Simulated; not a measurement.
**ZrRh3: response to strain**

Aim: deform ZrRh3 (equal xx and yy strain of +1 %) and compute stress, forces and field gradients with LAPW, PAW and all-electron datasets made for the crystal.

Computed with an electronic-structure code (DFT PBEsol, scalar-relativistic, unless a step's input says otherwise).

## 1. Starting point

Symmetry: Pm-3m, No. 221, cubic system. Conventional cell: a = 3.920 Å, b = 3.920 Å, c = 3.920 Å, α = 90.00°, β = 90.00°, γ = 90.00°. Around Zr (site symmetry m-3m) lie 12 Rh at 2.77 Å. Rh (site symmetry 4/mmm) has 4 Zr at 2.77 Å and 8 Rh at 2.77 Å in its first shell of neighbours.

As a file:

```cif
data_structure
_symmetry_space_group_name_H-M 'Pm-3m'
_symmetry_Int_Tables_number 221
_cell_length_a 3.9200
_cell_length_b 3.9200
_cell_length_c 3.9200
_cell_angle_alpha 90.000
_cell_angle_beta 90.000
_cell_angle_gamma 90.000
_cell_volume 60.24
loop_
_atom_site_label
_atom_site_type_symbol
_atom_site_symmetry_multiplicity
_atom_site_Wyckoff_symbol
_atom_site_fract_x
_atom_site_fract_y
_atom_site_fract_z
_atom_site_occupancy
Zr1 Zr 1 a 0.00000 0.00000 0.00000 1
Rh1 Rh 3 c 0.00000 0.50000 0.50000 1
```

The file gives the conventional cell by its symmetry; the runs use the cell typed in the input.

Atoms are numbered in the order of the input: Zr1, Rh2, Rh3, Rh4.

## 2. The deformed structure

Space group Pm-3m before, P4/mmm after.

## 3. Full-potential LAPW

Contents of input.yaml:

```yaml
crystal:
  lattice:
    - [3.9592, 0.0, 0.0]
    - [0.0, 3.9592, 0.0]
    - [0.0, 0.0, 3.92]
  atoms:
    - { symbol: Zr, position: [0.0, 0.0, 0.0] }
    - { symbol: Rh, position: [0.0, 0.5, 0.5] }
    - { symbol: Rh, position: [0.5, 0.0, 0.5] }
    - { symbol: Rh, position: [0.5, 0.5, 0.0] }
kpoints:
  mp_grid: { grid: [9, 9, 9] }
  band_path:
    path:
      - [0.0, 0.0, 0.0]
      - [0.0, 0.5, 0.0]
      - [0.5, 0.5, 0.0]
      - [0.0, 0.0, 0.0]
      - [0.0, 0.0, 0.5]
      - [0.0, 0.5, 0.5]
      - [0.5, 0.5, 0.5]
      - [0.0, 0.0, 0.5]
      - [0.0, 0.5, 0.0]
    npoints: 5
scf:
  occupations: { method: fermi_dirac, width: 0.08 }
hamiltonian:
  xc: pbesol
  pseudopotentials: { kind: all_electron, lapw: { basis_error: 0.0005 } }
output:
  forces: true
  stress: true
  eigenvalues: true
```

Launch:

```bash
$ dft run input.yaml --threads 1 --pin off --max-ram 4096MiB --backend cpu --events-out ev --progress --plain --runs-dir out
```

The log of the run, cut to the lines that bear on the results:

```text
LAPW: plane waves up to 8.493 Å⁻¹, error target 5.0e-4 eV per atom; small_component_spin mean_spin; Zr in spheres of 1.393 Å, 28 of its electrons in bands, Dirac shells []; Rh in spheres of 1.393 Å, 27 of its electrons in bands, Dirac shells []
[...]
Pseudopotentials: kind: all_electron
Pseudopotential: Zr, LAPW, valence charge 28, Koelling and Harmon's equation, gaussian nucleus
Pseudopotential: Rh, LAPW, valence charge 27, Koelling and Harmon's equation, gaussian nucleus
Functional definition: PBEsol
[...]
Crystal: 4 atoms, lattice volume = 61.447 Å³
Basis set: ecut = 274.78681348780697 eV, 619 PW (Γ), exchange–correlation at level 2
Bands: 66, of which v1, the nominal top of the filled ones, is band 55 counted from 1 (54 counted from 0)
Symmetry: 16 space group operations
Space group: P4/mmm (ITA 123), of the structure as read, at distance tolerance 3.9e-5 Å
k-points: 75 of 729
[...]
SCF iter   1: F=—  HF=-488246.656794 eV  |F-HF|=—  |Δ(HF+E_count)|=         —  Δρ=4.98e-2  dr2=2.48e0  ethr=2.28e-3  ⟨swp⟩=2.0  Hψ=30975  notcnv=0
[...]
the basis was enlarged: its passes take 1.5 MiB over the memory plan, 1 of 1 planned eigensolver slots
[...]
SCF iter  12: F=-488244.224502 eV  HF=-488244.224502 eV  |F-HF|=4.52e-8  |Δ(HF+E_count)|=   1.22e-7  Δρ=9.87e-6  dr2=7.56e-8  ethr=5.32e-10  ⟨swp⟩=2.0  Hψ=14589  notcnv=0
[...]
NSCF: frozen V_eff on 41 k-points
SCF converged after 12 iterations
Free energy (F): -488244.224502 eV
[...]
E sigma→0 (E₀):  -488244.187256 eV
Entropy (-TS):   -0.074492 eV (-18.623 meV/atom)
Fermi energy:    21.971794 eV
[...]
--- Forces (eV/Å), atoms counted from 1 ---
  atom   1  Zr    -0.00000000     0.00000000     0.00000000
  atom   2  Rh    -0.00000000     0.00000000     0.00000000
  atom   3  Rh    -0.00000000     0.00000000     0.00000000
  atom   4  Rh     0.00000000    -0.00000000     0.00000000
[...]
--- Stress (GPa, compression-positive) ---
       -7.396503       0.000000       0.000000
        0.000000      -7.396503       0.000000
        0.000000       0.000000      -5.928739
  P = ⅓ Tr σ = -6.9072 GPa (-69.072 kbar)
--- Band table (eV; the first three rows and the last of 75) ---
[...]
```

Wall time 3.2 min (1 thread of Arm Neoverse V1, shared host); peak memory 0.93 GiB.

Result: pressure -6.91 GPa; no gap.

## 4. PAW on the default files

Contents of input.yaml:

```yaml
crystal:
  lattice:
    - [3.9592, 0.0, 0.0]
    - [0.0, 3.9592, 0.0]
    - [0.0, 0.0, 3.92]
  atoms:
    - { symbol: Zr, position: [0.0, 0.0, 0.0] }
    - { symbol: Rh, position: [0.0, 0.5, 0.5] }
    - { symbol: Rh, position: [0.5, 0.0, 0.5] }
    - { symbol: Rh, position: [0.5, 0.5, 0.0] }
kpoints:
  mp_grid: { grid: [9, 9, 9] }
scf:
  occupations: { method: fermi_dirac, width: 0.08 }
hamiltonian:
  xc: pbesol
  pseudopotentials: { kind: paw }
output:
  forces: true
  stress: true
  eigenvalues: true
  efg: { contact_densities: true }
```

Launch:

```bash
$ dft run input.yaml --threads 1 --pin off --max-ram 4096MiB --backend cpu --events-out ev --progress --plain --runs-dir out
```

The log of the run, cut to the lines that bear on the results:

```text
Zr, Rh: output.efg is read without spin–orbit coupling, which moves field gradients at and beside such atoms by some per cent and up to a factor of two; PAW files take it under magnetization.noncollinear and magnetization.spin_orbit
[...]
Pseudopotentials: kind: paw
Pseudopotential: Zr, paw, valence charge 12, recommended cutoff 420 eV (normal)
Pseudopotential: Rh, paw, valence charge 17, recommended cutoff 420 eV (normal)
[... 1 set-up line as earlier in the session ...]
[...]
Crystal: 4 atoms, lattice volume = 61.447 Å³
Basis set: ecut = 420 eV, 1213 PW (Γ), exchange–correlation on 54×54×54 points (8 copies of the dense FFT grid, shifted against one another)
Bands: 38, of which v1, the nominal top of the filled ones, is band 32 counted from 1 (31 counted from 0)
[... 2 set-up lines as earlier in the session ...]
k-points: 75 of 729
[...]
--- Stress (GPa, compression-positive) ---
       -7.399584       0.000000       0.000000
        0.000000      -7.399584       0.000000
        0.000000       0.000000      -5.930753
  P = ⅓ Tr σ = -6.9100 GPa (-69.100 kbar)
--- PAW observables at the nuclei: V_zz in 10²¹ V/m², potentials from the cell's mean, atoms counted from 1 ---
  atom   1  Zr V_zz =    +0.069384   η = 0.0000   by run symmetry: allowed
            electrostatic potential = -5934.933763 V   contact ρ = 489731.062759 e/Å³
  atom   2  Rh V_zz =    -3.690074   η = 0.0529   by run symmetry: allowed
            electrostatic potential = -7027.603428 V   contact ρ = 788684.807999 e/Å³
  atom   3  Rh V_zz =    -3.690074   η = 0.0529   by run symmetry: allowed
            electrostatic potential = -7027.603428 V   contact ρ = 788684.807999 e/Å³
  atom   4  Rh V_zz =    -3.292564   η = 0.0000   by run symmetry: allowed
            electrostatic potential = -7027.610767 V   contact ρ = 788684.557350 e/Å³
--- Band table (eV; the first three rows and the last of 75) ---
[...]
```

Run time: 12 s. Hardware: 1 thread of Arm Neoverse V1, shared host; peak memory 0.46 GiB.

Read from it: pressure -6.91 GPa; no gap; Vzz Zr1 0.07 (η = 0.00), Rh2 -3.69 (η = 0.05), Rh4 -3.29 (η = 0.00) (10²¹ V/m²).

## 5. All-electron PAW on datasets made for the crystal

input.yaml, as its differences from that of step 4:

```diff
@@ -16,3 +16,3 @@
   xc: pbesol
-  pseudopotentials: { kind: paw }
+  pseudopotentials: { kind: all_electron, datasets: crystal }
 output:
```

Launch:

```bash
$ dft run input.yaml --threads 1 --pin off --max-ram 4096MiB --backend cpu --events-out ev --progress --plain --runs-dir out
```

The log of the run, cut to the lines that bear on the results:

```text
[...]
band count auto-derived: 41 (N_el = 63.0; filled up to band 32; 38 by the electrons, moments and atoms)
Zr, Rh: output.efg is read without spin–orbit coupling, which moves field gradients at and beside such atoms by some per cent and up to a factor of two; PAW files take it under magnetization.noncollinear and magnetization.spin_orbit
[...]
[... 1 set-up line as earlier in the session ...]
Pseudopotential: Zr, paw, valence charge 12, recommended cutoff 260 eV (normal), Koelling and Harmon's equation, gaussian nucleus
Pseudopotential: Rh, paw, valence charge 17, recommended cutoff 260 eV (normal), Koelling and Harmon's equation, gaussian nucleus
[... 1 set-up line as earlier in the session ...]
[...]
Crystal: 4 atoms, lattice volume = 61.447 Å³
Basis set: ecut = 260 eV, 603 PW (Γ), exchange–correlation on 48×48×48 points (8 copies of the dense FFT grid, shifted against one another)
[...]
--- Stress (GPa, compression-positive) ---
       -7.396396       0.000000       0.000000
        0.000000      -7.396396       0.000000
        0.000000       0.000000      -5.928595
  P = ⅓ Tr σ = -6.9071 GPa (-69.071 kbar)
--- PAW observables at the nuclei: V_zz in 10²¹ V/m², potentials from the cell's mean, atoms counted from 1 ---
  atom   1  Zr V_zz =    +0.060331   η = 0.0000   by run symmetry: allowed
            electrostatic potential = -5933.054815 V   contact ρ = 489793.328311 e/Å³
  atom   2  Rh V_zz =    -3.714598   η = 0.0528   by run symmetry: allowed
            electrostatic potential = -7025.756250 V   contact ρ = 788706.825953 e/Å³
  atom   3  Rh V_zz =    -3.714598   η = 0.0528   by run symmetry: allowed
            electrostatic potential = -7025.756250 V   contact ρ = 788706.825953 e/Å³
  atom   4  Rh V_zz =    -3.312127   η = 0.0000   by run symmetry: allowed
            electrostatic potential = -7025.763156 V   contact ρ = 788706.573463 e/Å³
--- Band table (eV; the first three rows and the last of 75) ---
[...]
```

Wall time 52 s (1 thread of Arm Neoverse V1, shared host); peak memory 0.96 GiB.

Read from it: pressure -6.91 GPa; no gap; Vzz Zr1 0.06 (η = 0.00), Rh2 -3.71 (η = 0.05), Rh4 -3.31 (η = 0.00) (10²¹ V/m²).

## 6. Side by side

Stress (GPa, compression positive):

| method | xx | yy | zz | yz | xz | xy |
| --- | --- | --- | --- | --- | --- | --- |
| LAPW | -7.40 | -7.40 | -5.93 | 0.00 | 0.00 | 0.00 |
| PAW | -7.40 | -7.40 | -5.93 | 0.00 | 0.00 | 0.00 |
| crystal datasets | -7.40 | -7.40 | -5.93 | 0.00 | 0.00 | 0.00 |

```
          method  pressure (GPa)  Vzz Zr1 (10²¹ V/m²)  Vzz Rh2 (10²¹ V/m²)  Vzz Rh4 (10²¹ V/m²)  SCF cycles, by the record's count
            LAPW           -6.91                    –                    –                    –                                 12
             PAW           -6.91                 0.07                -3.69                -3.29                                  6
crystal datasets           -6.91                 0.06                -3.71                -3.31                                 12
```

## 7. Outcome

```
                                 quantity                                              value
                                 pressure  LAPW -6.91, PAW -6.91, crystal datasets -6.91 GPa
largest shear or deviatoric stress (LAPW)                                           0.98 GPa
```

**Reading.** The largest part of the stress beyond the pressure is 0.98 GPa in size, in the zz component; the atoms are carried along and not relaxed. No run of the undeformed cell stands beside it, so pressure and stress hold what the given cell had before the change, as far as its symmetry allows. PAW: stress within 0.01 GPa of LAPW. Crystal datasets: stress within 0.01 GPa of LAPW.
